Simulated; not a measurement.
**CH₃Ga (triplet): inputs that go wrong at distance C1–Ga2 = 2.122 Å**

3 inputs are run for CH₃Ga (triplet) as typed; the log has to tell whether the result can be used and what must change.

Program: an electronic-structure code, Gaussian basis. Level of theory: the settings change from run to run. These are calculated values, not measurements.

24 further runs of the same task are left out: 4 for a known fault of the program, 1 for a mislabelled method, 15 that didn't finish, 4 set aside as unsound or not needed.

## 1. What is computed

The geometry derives from a PBE0/def2-TZVP stationary point (not a proven minimum). One bond is set to the value named and the two fragments are kept rigid. No spin-orbit coupling is included. The filled d shell of Ga may be among the frozen orbitals whatever the setting's name suggests; the logs give the count.

5 atoms, charge 0, spin multiplicity 3.

Atoms are counted from 1 here; the program's logs count them from 0.

Bond lengths: C1–Ga2 2.122 Å, C1–H3 1.090 Å, C1–H4 1.087 Å, Ga2–H5 1.596 Å. Angles: Ga2–C1–H3 122.8°, Ga2–C1–H4 123.5°, H3–C1–H4 113.7°, C1–Ga2–H5 119.5°.

## 2. Input 1

Contents of in.yaml:

```yaml
crystal:
  periodic: [false, false, false]
  atoms:
    - {symbol: C, position_ang: [0.000000, 0.091439, 1.763732]}
    - {symbol: Ga, position_ang: [0.000000, -0.038395, -0.354293]}
    - {symbol: H, position_ang: [0.000000, 1.042088, 2.296537]}
    - {symbol: H, position_ang: [0.000000, -0.776688, 2.417605]}
    - {symbol: H, position_ang: [0.000000, 1.300954, -1.223161]}
basis:
  gaussian: {orbitals: cc-pVTZ}
magnetization: {spin_polarized: false, initial_magnetization: 2}
correlation: {active_space: {window: {electrons: 4, orbitals: 4}, places: [1, 2]}}
scf: {lower_state_search: light}
```

On the command line:

```bash
dft run in.yaml --threads 1 --pin off --events-out ev --progress --plain --max-ram 2393MiB
```

The log of the run:

```text
Error: invalid value for `correlation.active_space`: name one of window, places and ras
```

It took 0.03 s on 1 thread of Intel Xeon Platinum 8488C, shared host.

Diagnosis: The run was refused. The active space is defined twice. Cure: keep one definition.

## 3. Input 2

Contents of in.yaml:

```yaml
crystal:
  periodic: [false, false, false]
  atoms:
    - {symbol: C, position_ang: [0.000000, 0.091439, 1.763732]}
    - {symbol: Ga, position_ang: [0.000000, -0.038395, -0.354293]}
    - {symbol: H, position_ang: [0.000000, 1.042088, 2.296537]}
    - {symbol: H, position_ang: [0.000000, -0.776688, 2.417605]}
    - {symbol: H, position_ang: [0.000000, 1.300954, -1.223161]}
basis:
  gaussian: {orbitals: cc-pVDZ}
magnetization: {spin_polarized: false, initial_magnetization: 2}
hamiltonian: {xc: {name: PBE0}}
correlation: {method: sc_nevpt2, electrons: outside_noble_gas}
output: {forces: true}
```

Launched as before.

The log of the run:

```text
Error: this correlation method needs an active space: name one as the reference
```

Run time: 0.03 s. Hardware: 1 thread of Intel Xeon Platinum 8488C, shared host.

Diagnosis: The run was refused. This method needs an active space and has none. Cure: add an active_space block.

## 4. Input 3

Contents of in.yaml:

```yaml
crystal:
  periodic: [false, false, false]
  atoms:
    - {symbol: C, position_ang: [0.050000, -0.038395, -0.354293]}
    - {symbol: Ga, position_ang: [0.000000, -0.038395, -0.354293]}
    - {symbol: H, position_ang: [0.000000, 1.042088, 2.296537]}
    - {symbol: H, position_ang: [0.000000, -0.776688, 2.417605]}
    - {symbol: H, position_ang: [0.000000, 1.300954, -1.223161]}
basis:
  gaussian: {orbitals: STO-3G}
magnetization: {spin_polarized: true, initial_magnetization: 2}
correlation: {method: mp2, electrons: valence}
```

The command is unchanged.

The log of the run:

```text
Functional definition: HF
  name "HF"
  cite "Fock, Z. Phys. 61, 126 (1930) doi:10.1007/BF01340294"
  parent pbe
  exchange = exact_x
  correlation = 0
282 factors; integrals over basis functions are off by at most 3.6e-5 eV
mean field evaluation 1: about -15357.1968 eV, gradient 1.6e2 eV
mean field evaluation 2: about -15357.2933 eV, gradient 1.6e2 eV
mean field evaluation 4: about -15390.5788 eV, gradient 1.7e0 eV
mean field evaluation 8: about -15390.6332 eV, gradient 1.9e-3 eV
mean field evaluation 16: about -15390.5342 eV, gradient 2.1e0 eV
a density is far from that of the atoms, so the factors are made again for it
304 factors; integrals over basis functions are off by at most 3.6e-5 eV
mean field evaluation 32: about -15390.5077 eV, gradient 3.3e-4 eV
mean field -15390.63418817 eV, -565.5953742686 hartree, gradient 7.0e-7 eV, S^2 2.199368; 5 other end points of the search recorded, 0 dependent functions left out
10 core orbitals not correlated, not the lowest: weight in the atoms' cores, before any rotation towards them, 0.307 or more for the frozen orbitals, at most 0.126 for the correlated occupied ones
reference -15390.63418817 eV, -565.5953742686 hartree; 11, 9 occupied and 5, 7 virtual orbitals, 304 factors
second order -0.31955154 eV of doubles, -0.00000000 eV of singles
Total energy: -15390.95373971 eV, -565.6071175710 hartree
```

Wall time 0.57 s (1 thread of Intel Xeon Platinum 8488C, shared host).

What is wrong: The run converged, which proves nothing about the input. One atom lies on top of another. The shortest distance is 0.05 Å, against 1.09 Å in the geometry of step 1. Its energy belongs to another geometry. Fix: restore its position.

## 5. Summary

| input | level | ended | cause | time |
| --- | --- | --- | --- | --- |
| 1 | CASSCF(4,4)/cc-pVTZ | refused | the active space is defined twice | 0.03 s |
| 2 | 'sc_nevpt2'/cc-pVDZ | refused | this method needs an active space and has none | 0.03 s |
| 3 | MP2 on UHF/STO-3G | converged | one atom lies on top of another | 0.57 s |

2 refused, 1 converged. The input that converges on a wrong geometry or spin is the dangerous one: no error points at it, so geometry and ⟨S²⟩ have to be checked.
